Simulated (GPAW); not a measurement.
Runs of GPAW 26.7.0 on FeB2. The structure is hexagonal, space group P6/mmm (No. 191). Conventional cell: a = 3.045 Å, b = 3.045 Å, c = 3.035 Å, α = 90.00°, β = 90.00°, γ = 120.00°. Fe (site symmetry 6/mmm) has 12 B at 2.32 Å as nearest neighbours. Around B (site symmetry -6m2) lie 3 B at 1.76 Å. 

```tsv
task	level	U	k mesh	band path	band points	pressure (GPa)	moment (μB)
single point	PBEsol	-	10 × 10 × 9	-	-	(b)	2.12
band structure	PBEsol+U	Fe d U = 2 eV	7 × 7 × 6	GMKGALHA,LM,KH	100	-3.9	3.24
band structure	PBEsol	-	7 × 7 × 6	GMKGALHA,LM,KH	100	-18.8	2.08
band structure	PBEsol+U	Fe d U = 6 eV	7 × 7 × 6	GMKGALHA,LM,KH	100	7.8	3.80
band structure	PBEsol+U	Fe d U = 4 eV	7 × 7 × 6	GMKGALHA,LM,KH	100	2.5	3.57
band structure	PBEsol+U	Fe d U = 3 eV	7 × 7 × 6	GMKGALHA,LM,KH	100	-0.9	(c)
band structure	PBEsol+U	Fe d U = 8 eV	7 × 7 × 6	GMKGALHA,LM,KH	100	11.7	3.92
band structure	PBEsol+U	Fe d U = 1 eV	7 × 7 × 6	GMKGALHA,LM,KH	100	(a)	2.94
```

Alike in all rows: potentials or basis PAW data sets generated in the run's folder for this functional, pw; spin collinear, ferromagnetic start; cell as given; cutoff (eV) 800; smearing fermi-dirac 0.05 eV.

Question: Fill in the values left out.

Answer: (a) -9.1; (b) -18.4; (c) 3.39.

Caveats: a cell with one magnetic atom can't hold antiferromagnetic order, which such compounds often take; the U is typed as a test and isn't derived for this compound (some runs); so large a pressure means that the cell lies far from this level's equilibrium, or that cutoff or potentials fall short (some runs).

Not every run made on this cell is shown here.

Wall-clock times with 3 atoms in the input: PBEsol+U band structure (6 runs), 66 to 69 s each on one thread of Arm Neoverse V2; PBEsol band structure, 67 s on one thread of Arm Neoverse V2; PBEsol single point, 2.2 min on one thread of Intel Xeon at 2.5 GHz (Skylake/Cascade Lake). The times give a sense of scale, and aren't a controlled comparison. The hosts were shared with other jobs, which can slow a run.
